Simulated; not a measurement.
# BaTiO3: response to strain

BaTiO3 is deformed so: equal xx and yy strain of -2 %. What stress and forces result, by LAPW, PAW and all-electron datasets made for the crystal?

Program: an electronic-structure code. Level of theory: DFT PBE, scalar-relativistic. These are calculated values, not measurements.

### 1 The structure to begin with

The structure is orthorhombic, space group Amm2 (No. 38). Conventional cell: a = 3.984 Å, b = 5.674 Å, c = 5.692 Å, α = 90.00°, β = 90.00°, γ = 90.00°. Ba (site symmetry mm2) has 12 O at 2.80 to 2.89 Å as nearest neighbours. Ti (site symmetry mm2) is surrounded by 6 O at 1.95 to 2.07 Å. Around O (site symmetry mm2) lie 2 Ti at 1.99 Å and 4 Ba at 2.80 to 2.89 Å. Around O (site symmetry m) lie 2 Ti at 1.95 to 2.07 Å and 4 Ba at 2.82 to 2.84 Å.

Coordinates:

```
Ba Ti O
1.0
     3.98410    0.00000    0.00000
     0.00000    2.83705    2.84580
     0.00000   -2.83705    2.84580
Ba Ti O
1 1 3
Cartesian
  0.0000 0.0000 0.0000
  1.9921 0.0000 2.8908
  0.0000 0.0000 2.8008
  1.9921 -1.3936 4.2579
  1.9921 1.3936 4.2579
```

Atoms are numbered in the order of the input: Ba1, Ti2, O3, O4, O5.

### 2 After the deformation

Space group Amm2 before, Amm2 after.

### 3 All-electron LAPW

input.yaml reads:

```yaml
crystal:
  lattice:
    - [3.904418, 0.0, 0.0]
    - [0.0, 2.780309, 2.8458]
    - [0.0, -2.780309, 2.8458]
  atoms:
    - { symbol: Ba, position: [0.0, 0.0, 0.0] }
    - { symbol: Ti, position: [0.5, 0.5079, 0.5079] }
    - { symbol: O, position: [0.0, 0.4921, 0.4921] }
    - { symbol: O, position: [0.5, 0.50251, 0.99371] }
    - { symbol: O, position: [0.5, 0.99371, 0.50251] }
kpoints:
  mp_grid: { grid: [8, 8, 8] }
  band_path:
    path:
      - [0.0, 0.0, 0.0]
      - [0.0, 0.5, 0.5]
      - [0.0, 0.5113742042, 0.4886257958]
      - [0.0, 0.4886257958, -0.4886257958]
      - [0.0, 0.0, 0.0]
      - [0.5, 0.0, 0.0]
      - [0.5, 0.4886257958, -0.4886257958]
      - [0.5, 0.5113742042, 0.4886257958]
      - [0.5, 0.5, 0.5]
    npoints: 5
scf:
  occupations: { method: fermi_dirac, width: 0.05 }
hamiltonian:
  xc: pbe
  pseudopotentials: { kind: all_electron, lapw: { basis_error: 0.001 } }
output:
  forces: true
  stress: true
  eigenvalues: true
```

The run is started by

```sh
dft run input.yaml --threads 2 --pin off --max-ram 6144MiB --backend cpu --events-out ev --progress --plain --runs-dir out
```

What it wrote:

```text
LAPW: plane waves up to 10.429 Å⁻¹, error target 1.0e-3 eV per atom; small_component_spin mean_spin; O in spheres of 0.901 Å, 8 of its electrons in bands, Dirac shells []; Ti in spheres of 1.031 Å, 20 of its electrons in bands, Dirac shells []; Ba in spheres of 1.125 Å, 28 of its electrons in bands, Dirac shells []
Engine: dft
Pseudopotentials: kind: all_electron
Pseudopotential: Ba, LAPW, valence charge 28, Koelling and Harmon's equation, gaussian nucleus
Pseudopotential: Ti, LAPW, valence charge 20, Koelling and Harmon's equation, gaussian nucleus
Pseudopotential: O, LAPW, valence charge 8, Koelling and Harmon's equation, gaussian nucleus
Functional definition: PBE
  parameter kappa = 0.804
  parameter beta = 0.06672455060314922
  exchange = pbe_x(kappa = kappa, mu = beta*pi^2/3)
  correlation = pbe_c(beta = beta)
Crystal: 5 atoms, lattice volume = 61.785 Å³
Basis set: ecut = 414.4205437565617 eV, 1201 PW (Γ), exchange–correlation at level 2
Bands: 44, of which v1, the nominal top of the filled ones, is band 36 counted from 1 (35 counted from 0)
Symmetry: 4 space group operations
Space group: Amm2 (ITA 38), of the structure as read, at distance tolerance 4.0e-5 Å
k-points: 105 of 512 (time reversal used)
Non-local potential: Ba, projectors of the file, none
Non-local potential: Ti, projectors of the file, none
Non-local potential: O, projectors of the file, none
Initial density: superposition of atomic densities (chi_scale 0.1, normalization cell, long waves kept (reshape's long-wave potential 0.00 eV rms))
Initial wavefunctions: plane waves of lowest kinetic energy (no species holds an atomic orbital)
Functional: x = pbe(κ = 0.804, μ = 0.2195149727645171), c = pbe(β = 0.06672455060314922)
iter 1 solved again at ethr=1.94e-2 eV; its pass at ethr=1.00e-1 eV (dr2=1.40e1 eV) is discarded
SCF iter   1: F=—  HF=-250765.028894 eV  |F-HF|=—  |Δ(HF+E_count)|=         —  Δρ=1.40e-1  dr2=1.39e1  ethr=1.94e-2  ⟨swp⟩=2.0  Hψ=29939  notcnv=0
preconditioner: auto → Resta (q_TF=auto, 2.799 Å⁻¹)  ε∞=3.3  [insulator: Δε(μ)=6.009 eV  Ē_g=19.050 eV  σ=0.050 eV  W_gap=1.00  n_scr=26 (ndim 8)  ℏωp=29.1 eV  f_vac=0.000  D(μ)=0.00/eV (n_scr^D=0)  ε∞_Penn≈3.3]
SCF iter   2: F=—  HF=-250760.836555 eV  |F-HF|=—  |Δ(HF+E_count)|=    4.19e0  Δρ=8.69e-2  dr2=6.40e0  ethr=1.94e-2  ⟨swp⟩=3.0  Hψ=15950  notcnv=0
preconditioner: auto → Kerker (q_TF=auto, 2.799 Å⁻¹)  [metal: Δε(μ)=0.023 eV  Ē_g=12.451 eV  σ=0.050 eV  W_gap=0.12  n_scr=26 (ndim 8)  ℏωp=26.7 eV  f_vac=0.000  D(μ)=1.12/eV (n_scr^D=6)]
SCF iter   3: F=—  HF=-250759.146302 eV  |F-HF|=—  |Δ(HF+E_count)|=    1.69e0  Δρ=5.08e-2  dr2=1.96e0  ethr=8.88e-3  ⟨swp⟩=3.0  Hψ=14502  notcnv=0
SCF iter   4: F=—  HF=-250758.734855 eV  |F-HF|=—  |Δ(HF+E_count)|=   4.11e-1  Δρ=2.32e-2  dr2=4.15e-1  ethr=2.72e-3  ⟨swp⟩=2.1  Hψ=14887  notcnv=0
SCF iter   5: F=—  HF=-250758.789732 eV  |F-HF|=—  |Δ(HF+E_count)|=         —  Δρ=1.75e-2  dr2=2.83e-1  ethr=5.76e-4  ⟨swp⟩=3.0  Hψ=15820  notcnv=0
the basis was enlarged: its passes take 4.1 MiB over the memory plan, 2 of 2 planned eigensolver slots
SCF iter   6: F=—  HF=-250758.708380 eV  |F-HF|=—  |Δ(HF+E_count)|=   8.14e-2  Δρ=5.75e-3  dr2=3.34e-2  ethr=3.93e-4  ⟨swp⟩=2.0  Hψ=14518  notcnv=0
iter 7 solved again at ethr=4.46e-6 eV; its pass at ethr=4.64e-5 eV (dr2=3.21e-3 eV) is discarded
SCF iter   7: F=—  HF=-250758.700392 eV  |F-HF|=—  |Δ(HF+E_count)|=   7.99e-3  Δρ=1.50e-3  dr2=3.21e-3  ethr=4.46e-6  ⟨swp⟩=2.0  Hψ=24202  notcnv=0
SCF iter   8: F=—  HF=-250758.700351 eV  |F-HF|=—  |Δ(HF+E_count)|=   4.16e-5  Δρ=1.38e-3  dr2=1.92e-3  ethr=4.45e-6  ⟨swp⟩=3.0  Hψ=14682  notcnv=0
SCF iter   9: F=—  HF=-250758.699844 eV  |F-HF|=—  |Δ(HF+E_count)|=   5.07e-4  Δρ=8.73e-4  dr2=7.88e-4  ethr=2.67e-6  ⟨swp⟩=2.9  Hψ=14604  notcnv=0
SCF iter  10: F=—  HF=-250758.699627 eV  |F-HF|=—  |Δ(HF+E_count)|=   2.16e-4  Δρ=1.10e-4  dr2=1.20e-5  ethr=1.09e-6  ⟨swp⟩=2.0  Hψ=14415  notcnv=0
SCF iter  11: F=—  HF=-250758.699619 eV  |F-HF|=—  |Δ(HF+E_count)|=   8.00e-6  Δρ=2.21e-5  dr2=3.13e-7  ethr=1.66e-8  ⟨swp⟩=2.0  Hψ=14386  notcnv=0
SCF iter  12: F=—  HF=-250758.699620 eV  |F-HF|=—  |Δ(HF+E_count)|=   2.64e-7  Δρ=8.45e-6  dr2=4.35e-8  ethr=4.35e-10  ⟨swp⟩=3.0  Hψ=15521  notcnv=0
SCF iter  13: F=-250758.699619 eV  HF=-250758.699620 eV  |F-HF|=8.97e-8  |Δ(HF+E_count)|=   2.44e-9  Δρ=7.62e-6  dr2=5.66e-8  ethr=6.04e-11  ⟨swp⟩=3.0  Hψ=15396  notcnv=0
SCF 1 converged in 13 iterations: F = -250758.699619 eV  dr2 = 5.66e-8
NSCF: frozen V_eff on 41 k-points
SCF converged after 13 iterations
Free energy (F): -250758.699619 eV
Harris-Foulkes:  -250758.699620 eV  (|F-HF|=8.97e-8)
Internal energy: -250758.699619 eV  (E = F + TS)
E sigma→0 (E₀):  -250758.699619 eV
Fermi energy:    13.861512 eV
--- Per-component energies (eV) ---
  E_band       = -8634.796999
  E_kinetic    = 265487.527078
  E_xc         = -7244.949240
  E_electrostatic = -509001.277457  (all electrons and nuclei)
  E_smearing   = -0.000000  (= −TS)
  E_closure    = 0.000000  (closes the sum)
  E_atoms      = -250719.731630  (free atoms, spherical and without spin; not in F)
  Σ components = -250758.699619   (vs F -250758.699619, Δ=0.00e0)
  Basis errors (estimates in eV, not in F): energy 5.6e-4 per atom: plane waves 5.1e-4 (2.9e-4 summed), levels above the bands 1.5e-69, relativity 4.7e-8, radial functions 4.9e-5, core shells 8.9e-8; eigenvalues (radial functions only) 1.3e-5; not estimated: angular momenta, meshes, grids; target (lapw.basis_error) 1.0e-3; muffin-tin radii O 0.901 Å, Ti 1.031 Å, Ba 1.125 Å
--- Forces (eV/Å), atoms counted from 1 ---
  atom   1  Ba     0.00000000     0.00000000     0.10067112
  atom   2  Ti     0.00000000     0.00000000     0.11427960
  atom   3  O      0.00000000    -0.00000000     0.04678456
  atom   4  O     -0.00000000    -0.08563044    -0.13086832
  atom   5  O     -0.00000000     0.08563044    -0.13086832
  max |Σ_I F_I| component: 1.36e-6 eV/Å
--- Stress (GPa, compression-positive) ---
       11.902839      -0.000000       0.000000
       -0.000000      11.353211      -0.000000
        0.000000      -0.000000       5.397826
  P = ⅓ Tr σ = 9.5513 GPa (95.513 kbar)
--- Band table (eV; the first three rows and the last of 105) ---
  k-point 0: bands = ["-518.2037", "-491.0107", "-490.9761", "-490.9761", "-425.4361", "-425.4337", "-425.4282", "-221.1612", "-158.2858", "-158.2855", "-158.2835", "-67.0782", "-67.0762", "-67.0757", "-67.0746", "-67.0745", "-43.4823", "-19.7441", "-19.7391", "-19.7251", "-11.6873", "-4.0617", "-3.4276", "-3.3699", "3.0490", "3.1233", "3.1568", "10.5431", "10.6539", "10.6890", "11.5916", "11.6989", "11.7061", "12.6780", "12.7010", "12.8260", "14.7687", "14.8070", "14.9585", "17.0998", "17.2301", "17.9859", "18.1883", "20.7386"]
  k-point 1: bands = ["-518.2037", "-491.0107", "-490.9761", "-490.9761", "-425.4361", "-425.4337", "-425.4282", "-221.1612", "-158.2858", "-158.2855", "-158.2835", "-67.0782", "-67.0762", "-67.0757", "-67.0746", "-67.0745", "-43.4822", "-19.7492", "-19.7388", "-19.7283", "-11.6668", "-4.0849", "-3.4153", "-3.3558", "3.0980", "3.1781", "3.1830", "10.3333", "10.5751", "10.6067", "11.4259", "11.5331", "11.5879", "12.3415", "12.5975", "12.6647", "14.8562", "15.1119", "15.1913", "17.1888", "17.5823", "18.2720", "18.4834", "21.1069"]
  k-point 2: bands = ["-518.2037", "-491.0107", "-490.9761", "-490.9761", "-425.4361", "-425.4337", "-425.4282", "-221.1612", "-158.2858", "-158.2855", "-158.2835", "-67.0782", "-67.0762", "-67.0757", "-67.0746", "-67.0745", "-43.4818", "-19.7668", "-19.7380", "-19.7309", "-11.6164", "-4.1865", "-3.3996", "-3.2513", "3.1757", "3.2478", "3.3509", "9.7223", "10.3671", "10.4455", "11.1372", "11.2557", "11.3314", "11.6596", "12.3888", "12.4382", "14.9186", "15.7559", "15.8049", "17.1973", "18.3846", "18.9867", "19.2528", "21.5787"]
  k-point 104: bands = ["-518.2037", "-491.0107", "-490.9761", "-490.9761", "-425.4361", "-425.4337", "-425.4282", "-221.1612", "-158.2858", "-158.2855", "-158.2835", "-67.0781", "-67.0761", "-67.0757", "-67.0747", "-67.0745", "-43.4786", "-19.8056", "-19.7939", "-19.7778", "-11.3654", "-3.1338", "-3.1318", "-3.0728", "2.2439", "2.3071", "2.3377", "8.3442", "8.9005", "9.0256", "10.4322", "10.5594", "10.6597", "12.8203", "12.8509", "12.8973", "17.2876", "17.3483", "17.3708", "19.7837", "19.8254", "19.9542", "20.9301", "21.1814"]
```

Wall time 3.2 min (2 threads of Arm Neoverse V1, shared host); peak memory 0.99 GiB.


### 4 PAW with frozen cores

input.yaml reads:

```yaml
crystal:
  lattice:
    - [3.904418, 0.0, 0.0]
    - [0.0, 2.780309, 2.8458]
    - [0.0, -2.780309, 2.8458]
  atoms:
    - { symbol: Ba, position: [0.0, 0.0, 0.0] }
    - { symbol: Ti, position: [0.5, 0.5079, 0.5079] }
    - { symbol: O, position: [0.0, 0.4921, 0.4921] }
    - { symbol: O, position: [0.5, 0.50251, 0.99371] }
    - { symbol: O, position: [0.5, 0.99371, 0.50251] }
kpoints:
  mp_grid: { grid: [8, 8, 8] }
scf:
  occupations: { method: fermi_dirac, width: 0.05 }
hamiltonian:
  xc: pbe
  pseudopotentials: { kind: paw }
output:
  forces: true
  stress: true
  eigenvalues: true
  efg: { contact_densities: true }
  write_density: true
  write_potential: true
  elf: true
  volumetric_format: npy
```

The run is started by

```sh
dft run input.yaml --threads 2 --pin off --max-ram 6144MiB --backend cpu --events-out ev --progress --plain --runs-dir out
```

What it wrote:

```text
Ba: output.efg is read without spin–orbit coupling, which moves field gradients at and beside such atoms by some per cent and up to a factor of two; PAW files take it under magnetization.noncollinear and magnetization.spin_orbit
[... 1 set-up line as earlier in the session ...]
Pseudopotentials: kind: paw
Pseudopotential: Ba, paw, valence charge 10, recommended cutoff 420 eV (normal)
Pseudopotential: Ti, paw, valence charge 12, recommended cutoff 420 eV (normal)
Pseudopotential: O, paw, valence charge 6, recommended cutoff 420 eV (normal)
[... 5 set-up lines as earlier in the session ...]
Crystal: 5 atoms, lattice volume = 61.785 Å³
Basis set: ecut = 420 eV, 1221 PW (Γ), exchange–correlation on 54×54×54 points (8 copies of the dense FFT grid, shifted against one another)
Bands: 25, of which v1, the nominal top of the filled ones, is band 20 counted from 1 (19 counted from 0)
[... 2 set-up lines as earlier in the session ...]
k-points: 105 of 512 (time reversal used)
Non-local potential: Ba, projectors of the file, l = 0: 3, l = 1: 2, l = 2: 2, l = 3: 2
Non-local potential: Ti, projectors of the file, l = 0: 3, l = 1: 2, l = 2: 3, l = 3: 1
Non-local potential: O, projectors of the file, l = 0: 2, l = 1: 2, l = 2: 1
PAW form: soft (Blöchl's): semilocal exchange-correlation on the pseudo side does not see the compensation charge
PAW one-centre angular grid: Ba, 194 points (default); XC on 64 Gauss nodes
PAW one-centre angular grid: Ti, 590 points (default); XC on 64 Gauss nodes
PAW one-centre angular grid: O, 110 points (default); XC on 64 Gauss nodes
Initial density: superposition of atomic densities (neutral atoms: chi_scale 0, normalization atom), corrected by the library's trained network
Initial wavefunctions: pseudopotential atomic-orbital guess
[... 1 set-up line as earlier in the session ...]
SCF iter   1: F=—  HF=-10159.460120 eV  |F-HF|=—  |Δ(HF+E_count)|=         —  Δρ=1.64e-3  dr2=8.26e-4  ethr=1.77e-3  ⟨swp⟩=6.1  Hψ=13154  notcnv=0
preconditioner: auto → Resta (q_TF=auto, 2.538 Å⁻¹)  ε∞=5.9  [insulator: Δε(μ)=1.865 eV  Ē_g=12.117 eV  σ=0.050 eV  W_gap=1.00  n_scr=18 (ndim 8)  ℏωp=26.7 eV  f_vac=0.000  D(μ)=0.00/eV (n_scr^D=0)  ε∞_Penn≈5.9]
SCF iter   2: F=—  HF=-10159.460365 eV  |F-HF|=—  |Δ(HF+E_count)|=   2.45e-4  Δρ=8.18e-4  dr2=2.28e-4  ethr=2.07e-6  ⟨swp⟩=2.1  Hψ=5443  notcnv=0
SCF iter   3: F=—  HF=-10159.460489 eV  |F-HF|=—  |Δ(HF+E_count)|=   1.23e-4  Δρ=1.17e-4  dr2=1.50e-5  ethr=5.70e-7  ⟨swp⟩=2.8  Hψ=4354  notcnv=0
SCF iter   4: F=—  HF=-10159.459888 eV  |F-HF|=—  |Δ(HF+E_count)|=   6.01e-4  Δρ=6.08e-5  dr2=2.86e-6  ethr=3.75e-8  ⟨swp⟩=2.1  Hψ=4602  notcnv=0
SCF iter   5: F=—  HF=-10159.459888 eV  |F-HF|=—  |Δ(HF+E_count)|=   1.51e-7  Δρ=2.78e-5  dr2=3.09e-7  ethr=7.14e-9  ⟨swp⟩=2.3  Hψ=4047  notcnv=0
SCF iter   6: F=-10159.459888 eV  HF=-10159.459888 eV  |F-HF|=8.07e-9  |Δ(HF+E_count)|=   2.08e-8  Δρ=7.00e-6  dr2=1.95e-8  ethr=2.50e-10  ⟨swp⟩=11.5  Hψ=19191  notcnv=0
SCF 1 converged in 6 iterations: F = -10159.459888 eV  dr2 = 1.95e-8
SCF converged after 6 iterations
Free energy (F): -10159.459888 eV
Harris-Foulkes:  -10159.459888 eV  (|F-HF|=8.07e-9)
Internal energy: -10159.459888 eV  (E = F + TS)
E sigma→0 (E₀):  -10159.459888 eV
Fermi energy:    11.838961 eV
--- Per-component energies (eV) ---
  E_band       = -117.967387
  E_kinetic    = 974.683223
  E_local      = -2052.169879  (includes V_loc(G=0)·N_el)
  E_nonlocal   = 203.844976
  E_hartree    = 806.621948
  E_xc         = -492.779208
  E_vxc        = -547.939775  (∫ρ·V_xc dr)
  E_paw        = -6745.121299  (= ΣΔE_a)
  E_vpaw       = -309.639152  (= ΣTr[D̂ρ^β])
  E_aug_tail   = 0.007449  (compensation charges beyond the density's cutoff)
  E_ewald      = -2854.547099
  E_smearing   = -0.000000  (= −TS)
  E_closure    = -0.000000  (closes the sum)
  Σ components = -10159.459888   (vs F -10159.459888, Δ=0.00e0)
--- Forces (eV/Å), atoms counted from 1 ---
  atom   1  Ba     0.00000000     0.00000000     0.10066354
  atom   2  Ti     0.00000000     0.00000000     0.11302854
  atom   3  O      0.00000000    -0.00000000     0.04685661
  atom   4  O     -0.00000000    -0.08629508    -0.13027370
  atom   5  O     -0.00000000     0.08629508    -0.13027370
  max |Σ_I F_I| component: 1.29e-6 eV/Å
--- Stress (GPa, compression-positive) ---
       11.908273      -0.000000       0.000000
       -0.000000      11.354549      -0.000000
        0.000000      -0.000000       5.396886
  P = ⅓ Tr σ = 9.5532 GPa (95.532 kbar)
--- PAW observables at the nuclei: V_zz in 10²¹ V/m², potentials from the cell's mean, atoms counted from 1 ---
  atom   1  Ba V_zz =    -1.331755   η = 0.8621   by run symmetry: allowed
            electrostatic potential = -9628.789333 V   contact ρ = 2065458.500070 e/Å³
  atom   2  Ti V_zz =    -1.654342   η = 0.5471   by run symmetry: allowed
            electrostatic potential = -2531.041348 V   contact ρ = 56791.655972 e/Å³
  atom   3  O  V_zz =    +1.868127   η = 0.0923   by run symmetry: allowed
            electrostatic potential = -628.736377 V   contact ρ = 2157.330308 e/Å³
  atom   4  O  V_zz =    +2.395845   η = 0.1761   by run symmetry: allowed
            electrostatic potential = -628.762149 V   contact ρ = 2157.334619 e/Å³
  atom   5  O  V_zz =    +2.395845   η = 0.1761   by run symmetry: allowed
            electrostatic potential = -628.762149 V   contact ρ = 2157.334619 e/Å³
--- Band table (eV; the first three rows and the last of 105) ---
  k-point 0: bands = ["-45.5022", "-21.7619", "-21.7575", "-21.7431", "-13.7072", "-6.0874", "-5.4516", "-5.3939", "1.0271", "1.1013", "1.1349", "8.5205", "8.6311", "8.6667", "9.5669", "9.6741", "9.6813", "10.6541", "10.6776", "10.8025", "12.7493", "12.7876", "12.9388", "15.0802", "15.2104"]
  k-point 1: bands = ["-45.5020", "-21.7670", "-21.7572", "-21.7462", "-13.6867", "-6.1106", "-5.4393", "-5.3799", "1.0762", "1.1562", "1.1611", "8.3106", "8.5526", "8.5839", "9.4015", "9.5085", "9.5633", "10.3177", "10.5741", "10.6412", "12.8366", "13.0918", "13.1710", "15.1690", "15.5621"]
  k-point 2: bands = ["-45.5017", "-21.7842", "-21.7563", "-21.7488", "-13.6362", "-6.2120", "-5.4237", "-5.2753", "1.1540", "1.2261", "1.3290", "7.6992", "8.3441", "8.4226", "9.1132", "9.2315", "9.3072", "9.6356", "10.3654", "10.4145", "12.8989", "13.7346", "13.7833", "15.1775", "16.3634"]
  k-point 104: bands = ["-45.4990", "-21.8227", "-21.8107", "-21.7946", "-13.3848", "-5.1578", "-5.1557", "-5.0968", "0.2216", "0.2849", "0.3155", "6.3215", "6.8755", "7.0007", "8.4086", "8.5357", "8.6362", "10.7947", "10.8253", "10.8715", "15.2631", "15.3234", "15.3459", "17.7623", "17.8038"]
```

Run time: 15 s. Hardware: 2 threads of Arm Neoverse V1, shared host; peak memory 0.54 GiB.

This run gives: pressure 9.55 GPa; gap on the k mesh 1.88 eV; largest force 0.156 eV/Å; Vzz Ba1 -1.33 (η = 0.86), Ti2 -1.65 (η = 0.55), O3 1.87 (η = 0.09), O4 2.40 (η = 0.18) (10²¹ V/m²).

The fields are shown in the conventional cell of this run's space group, carried over from its grid by interpolation.

Density in a lattice plane of the grid's cell (edges 3.90 and 5.69 Å, at 0.000 of the third edge), which holds Ba and Ti and O.

Values in e/Å³, 12 rows by 8 columns:
```
 1.10  1.33  0.58  0.11  0.06  0.11  0.58  1.33
 0.92  0.63  0.21  0.10  0.10  0.10  0.21  0.63
 0.18  0.14  0.10  0.13  0.18  0.13  0.10  0.14
 0.36  0.24  0.14  0.30  0.66  0.30  0.14  0.24
 2.95  1.27  0.40  2.75  6.55  2.75  0.40  1.27
 7.63  3.40  0.71  5.58 10.01  5.58  0.71  3.40
 4.07  1.68  0.41  1.94  5.02  1.94  0.41  1.68
 0.53  0.32  0.14  0.21  0.38  0.21  0.14  0.32
 0.20  0.14  0.09  0.11  0.14  0.11  0.09  0.14
 0.91  0.63  0.20  0.09  0.09  0.09  0.20  0.63
 1.10  1.33  0.58  0.11  0.05  0.11  0.58  1.33
 0.19  1.14  0.84  0.13  0.04  0.13  0.84  1.14
```
Columns run along the first of these edges and rows up along the second, over one cell in 8 and 12 even steps from the bottom left corner. Atoms in the plane (fractional): Ba at (0.00, 0.00), Ti at (0.50, 0.51), O at (0.00, 0.49).

ELF in the same plane.

Ten even steps from '0' (0.00) to '9' (0.87):
```
1279961000169972
7899830000038998
9997410000014799
7753100000001357
1100000000000001
2210000000000012
7753001232100357
9985125676521589
7897146424641798
2587246202642785
5797236545632797
9996214676412699
8864100121001468
3321000000000123
1100000000000001
7653100000001356
9997410000014799
7899830000038998
1279961000169972
0059972000279950
```
Columns run along the first of these edges and rows up along the second, over one cell in 16 and 20 even steps from the bottom left corner. Atoms in the plane (fractional): Ba at (0.00, 0.00), Ti at (0.50, 0.51), O at (0.00, 0.49).

Both are smooth fields of the valence electrons: close to the nuclei they are not physical.

Outside the cores ELF peaks at 0.84 in the shell around O, 0.6 Å from O; 0.82 beside O, off the lines to its neighbours, 0.7 Å from O.

(Continued in part 2 of 2.)
